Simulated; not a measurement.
# Li5NCl2: a frozen normal mode and further scans

Aim: for Li5NCl2, trace the energy along mode 4 and freeze in mode 12 at growing amplitude.

Computed with an electronic-structure code (DFT PBE, scalar-relativistic, plane waves, PAW, unless a step's input says otherwise).

5 further runs of the same task are left out: 2 that didn't finish, 3 set aside as unsound or not needed.

## 1. The starting structure

The structure is trigonal, space group R-3m (No. 166). Conventional cell: a = 3.647 Å, b = 3.647 Å, c = 28.792 Å, α = 90.00°, β = 90.00°, γ = 120.00°. Li (site symmetry -3m) is surrounded by 6 Cl at 2.58 Å. Around Li (site symmetry 3m) lie 1 N at 1.91 Å and 3 Cl at 2.53 Å. Around Li (site symmetry 3m) lie 3 N at 2.12 Å and 3 Li at 2.15 Å. N (site symmetry -3m) has 8 Li at 1.91 to 2.12 Å as nearest neighbours. Cl (site symmetry 3m) is surrounded by 6 Li at 2.53 to 2.58 Å.

As a file:

```cif
data_structure
_symmetry_space_group_name_H-M 'P 1'
_symmetry_Int_Tables_number 1
_cell_length_a 9.8257
_cell_length_b 9.8257
_cell_length_c 9.8257
_cell_angle_alpha 21.390
_cell_angle_beta 21.390
_cell_angle_gamma 21.390
_cell_volume 110.55
loop_
_atom_site_label
_atom_site_type_symbol
_atom_site_fract_x
_atom_site_fract_y
_atom_site_fract_z
_atom_site_occupancy
Li1 Li 0.50000 0.50000 0.50000 1
Li2 Li 0.93352 0.93352 0.93352 1
Li3 Li 0.06648 0.06648 0.06648 1
Li4 Li 0.67415 0.67415 0.67415 1
Li5 Li 0.32585 0.32585 0.32585 1
N1 N 0.00000 0.00000 0.00000 1
Cl1 Cl 0.21834 0.21834 0.21834 1
Cl2 Cl 0.78166 0.78166 0.78166 1
```

It goes back to an entry of the Materials Project, which need not be the stable form.

It is the result of an earlier relaxation at this level (volume 13.82 Å³/atom; gap on the mesh: 2.07 eV).

## 2. Zero of energy

Reference values: F = -3575.3439 eV; pressure 0.02 GPa; largest force 0.004 eV/Å; gap on the mesh 2.07 eV. It was computed beforehand with the settings of the runs below.

## 3. Next: a frozen normal mode

Mode 4 of the phonon run on this cell, counted from the lowest, is frozen in: each atom moves by x times its row below, so x is the largest displacement.

```
atom      ux      uy     uz
 Li1   0.000   0.000  0.000
 Li2  -0.237  -0.237  0.000
 Li3   0.237   0.237  0.000
 Li4   0.017   0.017  0.000
 Li5  -0.017  -0.017  0.000
  N6   0.000   0.000  0.000
 Cl7  -0.707  -0.707  0.000
 Cl8   0.707   0.707  0.000
```

## 4. Point x = -0.300 Å

Contents of input.yaml:

```yaml
crystal:
  lattice:
    - [1.8234800131, 1.0527866764, 9.5974190408]
    - [-1.8234800131, 1.0527866764, 9.5974190408]
    - [0.0, -2.1055733529, 9.5974190408]
  atoms:
    - { symbol: Li, position: [0.5, 0.5, 0.5] }
    - { symbol: Li, position: [0.9642491737, 0.9252830423, 0.9110204484] }
    - { symbol: Li, position: [0.0357508263, 0.0747169577, 0.0889795516] }
    - { symbol: Li, position: [0.6720018048, 0.6747306968, 0.6757295407] }
    - { symbol: Li, position: [0.3279981952, 0.3252693032, 0.3242704593] }
    - { symbol: "N", position: [0.0, 0.0, 0.0] }
    - { symbol: Cl, position: [0.3100880823, 0.1937544604, 0.1511733995] }
    - { symbol: Cl, position: [0.6899119177, 0.8062455396, 0.8488266005] }
basis:
  ecutwfc: 420
kpoints:
  mp_grid: { grid: [12, 12, 12] }
hamiltonian:
  xc: pbe
scf:
  occupations: { method: gaussian, width: 0.05 }
output:
  forces: true
  stress: true
  eigenvalues: true
```

Launch:

```console
$ dft run input.yaml --threads 2 --pin off --max-ram 5120MiB --backend cpu --events-out ev --progress --plain --runs-dir out
```

What it wrote (excerpt; [...] marks lines left out):

```text
Warning: RAYON_NUM_THREADS=2 ignored (pool sized by the plan → 2); use --threads N
[...]
Pseudopotentials: kind: paw
Pseudopotential: Li, paw, valence charge 3, recommended cutoff 420 eV (normal), Li.paw
Pseudopotential: N, paw, valence charge 5, recommended cutoff 420 eV (normal), N.paw
Pseudopotential: Cl, paw, valence charge 7, recommended cutoff 420 eV (normal), Cl.paw
Functional definition: PBE
[...]
Crystal: 8 atoms, lattice volume = 110.547 Å³
Basis set: ecut = 420 eV, 2139 PW (Γ), FFT grids on a1−a3, a2−a3, a3, exchange–correlation on 50×50×144 points (8 copies of the dense FFT grid, shifted against one another)
Bands: 25, of which v1, the nominal top of the filled ones, is band 17 counted from 1 (16 counted from 0)
[...]
E sigma→0 (E₀):  -3575.230779 eV
Fermi energy:    5.403269 eV
[...]
--- Forces (eV/Å), atoms counted from 1 ---
  atom   1  Li     0.00000000     0.00000000     0.00000000
  atom   2  Li     0.03620899    -0.00849498     0.05941136
  atom   3  Li    -0.03620899     0.00849498    -0.05941136
  atom   4  Li     0.01146399     0.00150971    -0.00493318
  atom   5  Li    -0.01146399    -0.00150971     0.00493318
  atom   6  N      0.00000000     0.00000000     0.00000000
  atom   7  Cl    -0.29293311    -0.25980222     0.08867269
  atom   8  Cl     0.29293311     0.25980222    -0.08867269
[...]
--- Stress (GPa, compression-positive) ---
        0.583557       0.326020       0.617531
        0.326022       0.163330       0.331888
        0.617533       0.331885       1.025878
  P = ⅓ Tr σ = 0.5909 GPa (5.909 kbar)
--- Band table (eV; the first three rows and the last of 868) ---
[... band rows left out ...]
[...]
```

It took 50 s on 2 threads of Arm Neoverse V2, shared host; peak memory 1.7 GiB.

## 5. At x = 0.225 Å

Contents of input.yaml:

```yaml
crystal:
  lattice:
    - [1.8234800131, 1.0527866764, 9.5974190408]
    - [-1.8234800131, 1.0527866764, 9.5974190408]
    - [0.0, -2.1055733529, 9.5974190408]
  atoms:
    - { symbol: Li, position: [0.5, 0.5, 0.5] }
    - { symbol: Li, position: [0.9104688406, 0.9396934391, 0.9503903846] }
    - { symbol: Li, position: [0.0895311594, 0.0603065609, 0.0496096154] }
    - { symbol: Li, position: [0.6757681711, 0.673721502, 0.6729723692] }
    - { symbol: Li, position: [0.3242318289, 0.326278498, 0.3270276308] }
    - { symbol: "N", position: [0.0, 0.0, 0.0] }
    - { symbol: Cl, position: [0.1495265712, 0.2367767876, 0.2687125833] }
    - { symbol: Cl, position: [0.8504734288, 0.7632232124, 0.7312874167] }
basis:
  ecutwfc: 420
kpoints:
  mp_grid: { grid: [12, 12, 12] }
hamiltonian:
  xc: pbe
scf:
  occupations: { method: gaussian, width: 0.05 }
output:
  forces: true
  stress: true
  eigenvalues: true
```

Launch:

```console
$ dft run input.yaml --threads 2 --pin off --max-ram 5120MiB --backend cpu --events-out ev --progress --plain --runs-dir out
```

What it wrote (excerpt; [...] marks lines left out):

```text
Warning: RAYON_NUM_THREADS=2 ignored (pool sized by the plan → 2); use --threads N
[...]
[... 5 set-up lines as earlier in the session ...]
[...]
Crystal: 8 atoms, lattice volume = 110.547 Å³
[...]
  atom   5  Li    -0.00452241     0.00113212     0.00284906
  atom   6  N      0.00000000     0.00000000     0.00000000
  atom   7  Cl     0.17450762     0.19357636     0.05995126
  atom   8  Cl    -0.17450762    -0.19357636    -0.05995126
[...]
--- Stress (GPa, compression-positive) ---
        0.106041      -0.091722      -0.082882
       -0.091723       0.429324      -0.239465
       -0.082880      -0.239465       0.554178
  P = ⅓ Tr σ = 0.3632 GPa (3.632 kbar)
--- Band table (eV; the first three rows and the last of 868) ---
[... band rows left out ...]
[...]
```

Run time: 51 s. Hardware: 2 threads of Arm Neoverse V2, shared host; peak memory 1.7 GiB.

## 6. Changed: xc r2scan, pseudopotentials.kind nc, pseudopotentials.accuracy standard

input.yaml, as its differences from that of step 5:

```diff
@@ -19,3 +19,4 @@
 hamiltonian:
-  xc: pbe
+  xc: r2scan
+  pseudopotentials: { kind: nc, accuracy: standard }
 scf:
@@ -24,3 +25,3 @@
   forces: true
+  eigenvalues: true
   stress: true
-  eigenvalues: true
```

Launch:

```console
$ dft run input.yaml --threads 2 --pin off --max-ram 5120MiB --backend cpu --events-out ev --progress --plain --runs-dir out
```

What it wrote (excerpt; [...] marks lines left out):

```text
Warning: basis.ecutwfc = 420 eV is below the records' recommended 1142.878222 eV, and the density's cutoff is lower with it unless basis.ecutrho_ratio is high enough to keep the records' density cutoff: compare with a run at a higher cutoff
Warning: hamiltonian.xc reads the kinetic-energy density τ on the library's norm-conserving files, and those of Li, N, Cl were made for PBE. This build holds files of Li, N, Cl that were made for r²SCAN, which a deck under this functional can read where it names no table [...]
Warning: RAYON_NUM_THREADS=2 ignored (pool sized by the plan → 2); use --threads N
[...]
Pseudopotentials: kind: nc
[...]
--- Forces (eV/Å), atoms counted from 1 ---
  atom   1  Li     0.00000000     0.00000000     0.00000000
  atom   2  Li     0.02519734    -0.00214675    -0.12534144
  atom   3  Li    -0.02519734     0.00214675     0.12534144
  atom   4  Li     0.00955059     0.00240806    -0.00066539
  atom   5  Li    -0.00955059    -0.00240806     0.00066539
  atom   6  N      0.00000000     0.00000000     0.00000000
  atom   7  Cl     0.20682238     0.22930312     0.06931849
  atom   8  Cl    -0.20682238    -0.22930312    -0.06931849
[...]
--- Stress (GPa, compression-positive) ---
       -0.543841      -0.070917      -0.023149
       -0.070917      -0.330789      -0.169128
       -0.023149      -0.169128       0.878623
  P = ⅓ Tr σ = 0.0013 GPa (0.013 kbar)
--- Band table (eV; the first three rows and the last of 868) ---
[... band rows left out ...]
[...]
```

It took 1.7 min on 2 threads of Arm Neoverse V2, shared host; peak memory 1.5 GiB.

| run | ending | energy change | pressure (GPa) | gap (eV) | force (eV/Å) | cycles | time |
| --- | --- | --- | --- | --- | --- | --- | --- |
| step 5 | converged | - | 0.4 | 2.06 | 0.27 | 7 | 51 s |
| variant | converged | not comparable | 0.0 | 2.44 | 0.32 | 9 | 1.7 min |

After a change of functional and potentials the difference of the totals has no physical meaning; the pressure goes from 0.4 to 0.0 GPa, the gap on the mesh goes from 2.06 to 2.44 eV and the largest force goes from 0.27 to 0.32 eV/Å. The cutoff is far under what these potentials recommend, so these values carry a basis error that can be large. Cost: 9 SCF cycles against 7, 1.7 min against 51 s.

## 7. Point x = -0.150 Å

Contents of input.yaml:

```yaml
crystal:
  lattice:
    - [1.8234800131, 1.0527866764, 9.5974190408]
    - [-1.8234800131, 1.0527866764, 9.5974190408]
    - [0.0, -2.1055733529, 9.5974190408]
  atoms:
    - { symbol: Li, position: [0.5, 0.5, 0.5] }
    - { symbol: Li, position: [0.9488833642, 0.9294002986, 0.9222690016] }
    - { symbol: Li, position: [0.0511166358, 0.0705997014, 0.0777309984] }
    - { symbol: Li, position: [0.6730779094, 0.6744423555, 0.6749417774] }
    - { symbol: Li, position: [0.3269220906, 0.3255576445, 0.3250582226] }
    - { symbol: "N", position: [0.0, 0.0, 0.0] }
    - { symbol: Cl, position: [0.2642133648, 0.2060465539, 0.1847560234] }
    - { symbol: Cl, position: [0.7357866352, 0.7939534461, 0.8152439766] }
basis:
  ecutwfc: 420
kpoints:
  mp_grid: { grid: [12, 12, 12] }
hamiltonian:
  xc: pbe
scf:
  occupations: { method: gaussian, width: 0.05 }
output:
  forces: true
  stress: true
  eigenvalues: true
```

Launch:

```console
$ dft run input.yaml --threads 2 --pin off --max-ram 5120MiB --backend cpu --events-out ev --progress --plain --runs-dir out
```

What it wrote (excerpt; [...] marks lines left out):

```text
[...]
SCF converged after 7 iterations
Free energy (F): -3575.316187 eV
[...]
E sigma→0 (E₀):  -3575.316187 eV
Fermi energy:    5.409337 eV
[...]
--- Forces (eV/Å), atoms counted from 1 ---
  atom   1  Li     0.00000000     0.00000000     0.00000000
  atom   2  Li     0.00392846    -0.00720988     0.01367892
  atom   3  Li    -0.00392846     0.00720988    -0.01367892
[...]
  atom   6  N      0.00000000     0.00000000     0.00000000
  atom   7  Cl    -0.13584714    -0.12673335     0.02298247
  atom   8  Cl     0.13584714     0.12673335    -0.02298247
[...]
--- Stress (GPa, compression-positive) ---
        0.243182       0.156027       0.230595
        0.156028      -0.002938       0.163980
        0.230596       0.163977       0.265170
  P = ⅓ Tr σ = 0.1685 GPa (1.685 kbar)
--- Band table (eV; the first three rows and the last of 868) ---
[... band rows left out ...]
[...]
```

It took 52 s on 2 threads of Arm Neoverse V2, shared host; peak memory 1.7 GiB.

## 8. Changing settings: ecutwfc 550 eV

input.yaml, as its differences from that of step 7:

```diff
@@ -15,3 +15,3 @@
 basis:
-  ecutwfc: 420
+  ecutwfc: "550 eV"
 kpoints:
@@ -24,3 +24,3 @@
   forces: true
+  eigenvalues: true
   stress: true
-  eigenvalues: true
```

Launch:

```console
$ dft run input.yaml --threads 2 --pin off --max-ram 5120MiB --backend cpu --events-out ev --progress --plain --runs-dir out
```

What it wrote (excerpt; [...] marks lines left out):

```text
Warning: RAYON_NUM_THREADS=2 ignored (pool sized by the plan → 2); use --threads N
[...]
[... 5 set-up lines as earlier in the session ...]
[...]
Crystal: 8 atoms, lattice volume = 110.547 Å³
[...]
  atom   5  Li    -0.00315387    -0.00061521    -0.00133105
  atom   6  N      0.00000000     0.00000000     0.00000000
  atom   7  Cl    -0.13586387    -0.12674587     0.02311724
  atom   8  Cl     0.13586387     0.12674587    -0.02311724
[...]
--- Stress (GPa, compression-positive) ---
        0.242444       0.155931       0.230824
        0.155932      -0.003524       0.164187
        0.230825       0.164185       0.264056
  P = ⅓ Tr σ = 0.1677 GPa (1.677 kbar)
--- Band table (eV; the first three rows and the last of 868) ---
[... band rows left out ...]
[...]
```

Run time: 76 s. Hardware: 2 threads of Arm Neoverse V2, shared host; peak memory 2.4 GiB.

| run | ending | energy change | pressure (GPa) | gap (eV) | force (eV/Å) | cycles | time |
| --- | --- | --- | --- | --- | --- | --- | --- |
| step 7 | converged | 0 | 0.2 | 2.06 | 0.19 | 7 | 52 s |
| variant | converged | -0.7 meV/atom | 0.2 | 2.06 | 0.19 | 7 | 76 s |

Changing the cutoff moves the energy by -0.7 meV/atom. More plane waves (550 against 420 eV) lower the energy, so the reference carries about that much basis error. Cost: 76 s against 52 s.

## 9. At x = 0.075 Å

Contents of input.yaml:

```yaml
crystal:
  lattice:
    - [1.8234800131, 1.0527866764, 9.5974190408]
    - [-1.8234800131, 1.0527866764, 9.5974190408]
    - [0.0, -2.1055733529, 9.5974190408]
  atoms:
    - { symbol: Li, position: [0.5, 0.5, 0.5] }
    - { symbol: Li, position: [0.9258346501, 0.9355761829, 0.9391418314] }
    - { symbol: Li, position: [0.0741653499, 0.0644238171, 0.0608581686] }
    - { symbol: Li, position: [0.6746920664, 0.6740098434, 0.6737601325] }
    - { symbol: Li, position: [0.3253079336, 0.3259901566, 0.3262398675] }
    - { symbol: "N", position: [0.0, 0.0, 0.0] }
    - { symbol: Cl, position: [0.1954012887, 0.2244846941, 0.2351299594] }
    - { symbol: Cl, position: [0.8045987113, 0.7755153059, 0.7648700406] }
basis:
  ecutwfc: 420
kpoints:
  mp_grid: { grid: [12, 12, 12] }
hamiltonian:
  xc: pbe
scf:
  occupations: { method: gaussian, width: 0.05 }
output:
  forces: true
  stress: true
  eigenvalues: true
```

Launch:

```console
$ dft run input.yaml --threads 2 --pin off --max-ram 5120MiB --backend cpu --events-out ev --progress --plain --runs-dir out
```

What it wrote (excerpt; [...] marks lines left out):

```text
Warning: RAYON_NUM_THREADS=2 ignored (pool sized by the plan → 2); use --threads N
[...]
[... 5 set-up lines as earlier in the session ...]
[...]
Crystal: 8 atoms, lattice volume = 110.547 Å³
[...]
  atom   5  Li    -0.00033750     0.00030139    -0.00298576
  atom   6  N      0.00000000     0.00000000     0.00000000
  atom   7  Cl     0.06054098     0.06287906     0.00551860
  atom   8  Cl    -0.06054098    -0.06287906    -0.00551860
[...]
--- Stress (GPa, compression-positive) ---
       -0.011489      -0.055680      -0.065765
       -0.055680       0.116879      -0.082095
       -0.065765      -0.082095       0.077755
  P = ⅓ Tr σ = 0.0610 GPa (0.610 kbar)
--- Band table (eV; the first three rows and the last of 868) ---
[... band rows left out ...]
[...]
```

Run time: 49 s. Hardware: 2 threads of Arm Neoverse V2, shared host; peak memory 1.7 GiB.

## 10. Point x = 0.300 Å

Contents of input.yaml:

```yaml
crystal:
  lattice:
    - [1.8234800131, 1.0527866764, 9.5974190408]
    - [-1.8234800131, 1.0527866764, 9.5974190408]
    - [0.0, -2.1055733529, 9.5974190408]
  atoms:
    - { symbol: Li, position: [0.5, 0.5, 0.5] }
    - { symbol: Li, position: [0.9027859359, 0.9417520673, 0.9560146612] }
    - { symbol: Li, position: [0.0972140641, 0.0582479327, 0.0439853388] }
    - { symbol: Li, position: [0.6763062234, 0.6735773314, 0.6725784875] }
    - { symbol: Li, position: [0.3236937766, 0.3264226686, 0.3274215125] }
    - { symbol: "N", position: [0.0, 0.0, 0.0] }
    - { symbol: Cl, position: [0.1265892125, 0.2429228344, 0.2855038953] }
    - { symbol: Cl, position: [0.8734107875, 0.7570771656, 0.7144961047] }
basis:
  ecutwfc: 420
kpoints:
  mp_grid: { grid: [12, 12, 12] }
hamiltonian:
  xc: pbe
scf:
  occupations: { method: gaussian, width: 0.05 }
output:
  forces: true
  stress: true
  eigenvalues: true
```

Launch:

```console
$ dft run input.yaml --threads 2 --pin off --max-ram 5120MiB --backend cpu --events-out ev --progress --plain --runs-dir out
```

What it wrote (excerpt; [...] marks lines left out):

```text
[...]
SCF converged after 7 iterations
Free energy (F): -3575.235633 eV
[...]
E sigma→0 (E₀):  -3575.235633 eV
Fermi energy:    5.401810 eV
[...]
--- Forces (eV/Å), atoms counted from 1 ---
  atom   1  Li     0.00000000     0.00000000     0.00000000
  atom   2  Li     0.05285814     0.00830417     0.04091693
  atom   3  Li    -0.05285814    -0.00830417    -0.04091693
[...]
  atom   6  N      0.00000000     0.00000000     0.00000000
  atom   7  Cl     0.23315318     0.26377163     0.11074114
  atom   8  Cl    -0.23315318    -0.26377163    -0.11074114
[...]
--- Stress (GPa, compression-positive) ---
        0.285668      -0.062989      -0.016716
       -0.062990       0.639795      -0.310653
       -0.016714      -0.310653       0.969707
  P = ⅓ Tr σ = 0.6317 GPa (6.317 kbar)
--- Band table (eV; the first three rows and the last of 868) ---
[... band rows left out ...]
[...]
```

It took 52 s on 2 threads of Arm Neoverse V2, shared host; peak memory 1.7 GiB.

## 11. All points together

Collected from the runs (energy zero: the undisturbed cell):

| x (Å) | ΔE (meV/cell) | force along the mode (eV/Å) | pressure (GPa) | gap on the mesh (eV) |
| --- | --- | --- | --- | --- |
| -0.300 | 113.1 | 0.769 | 0.6 | 2.04 |
| -0.150 | 27.7 | 0.373 | 0.2 | 2.06 |
| 0.000 | 0.0 | 0.000 | 0.0 | 2.07 |
| 0.075 | 6.8 | -0.180 | 0.1 | 2.07 |
| 0.225 | 60.6 | -0.541 | 0.4 | 2.06 |
| 0.300 | 108.2 | -0.732 | 0.6 | 2.05 |

## 12. Setting up freezing in a mode

Mode 12 of the phonon run on this cell, counted from the lowest, is frozen in: each atom moves by x times its row below, so x is the largest displacement.

```
atom     ux     uy      uz
 Li1  0.000  0.000   0.000
 Li2  0.000  0.000   0.014
 Li3  0.000  0.000  -0.014
 Li4  0.000  0.000   1.000
 Li5  0.000  0.000  -1.000
  N6  0.000  0.000   0.000
 Cl7  0.000  0.000  -0.043
 Cl8  0.000  0.000   0.043
```

## 13. x = -0.120 Å

Contents of input.yaml:

```yaml
crystal:
  lattice:
    - [1.8234800131, 1.0527866764, 9.5974190408]
    - [-1.8234800131, 1.0527866764, 9.5974190408]
    - [0.0, -2.1055733529, 9.5974190408]
  atoms:
    - { symbol: Li, position: [0.5, 0.5, 0.5] }
    - { symbol: Li, position: [0.9334572243, 0.9334572243, 0.9334572243] }
    - { symbol: Li, position: [0.0665427757, 0.0665427757, 0.0665427757] }
    - { symbol: Li, position: [0.6699862269, 0.6699862269, 0.6699862269] }
    - { symbol: Li, position: [0.3300137731, 0.3300137731, 0.3300137731] }
    - { symbol: "N", position: [0.0, 0.0, 0.0] }
    - { symbol: Cl, position: [0.2185188955, 0.2185188955, 0.2185188955] }
    - { symbol: Cl, position: [0.7814811045, 0.7814811045, 0.7814811045] }
basis:
  ecutwfc: 420
kpoints:
  mp_grid: { grid: [12, 12, 12] }
hamiltonian:
  xc: pbe
scf:
  occupations: { method: gaussian, width: 0.05 }
output:
  forces: true
  stress: true
  eigenvalues: true
```

Launch:

```console
$ dft run input.yaml --threads 2 --pin off --max-ram 5120MiB --backend cpu --events-out ev --progress --plain --runs-dir out
```

What it wrote (excerpt; [...] marks lines left out):

```text
Warning: RAYON_NUM_THREADS=2 ignored (pool sized by the plan → 2); use --threads N
[...]
[... 5 set-up lines as earlier in the session ...]
[...]
Crystal: 8 atoms, lattice volume = 110.547 Å³
[...]
  atom   5  Li     0.00000000     0.00000000    -0.08779022
  atom   6  N      0.00000000     0.00000000     0.00000000
  atom   7  Cl    -0.00000000     0.00000000    -0.03329398
  atom   8  Cl     0.00000000    -0.00000000     0.03329398
[...]
--- Stress (GPa, compression-positive) ---
        0.152375       0.000000       0.000000
        0.000000       0.152375      -0.000000
        0.000000      -0.000000       0.195897
  P = ⅓ Tr σ = 0.1669 GPa (1.669 kbar)
--- Band table (eV; the first three rows and the last of 189) ---
[... band rows left out ...]
[...]
```

Run time: 11 s. Hardware: 2 threads of Arm Neoverse V2, shared host; peak memory 0.64 GiB.

(Part 1 of 2 ends here.)
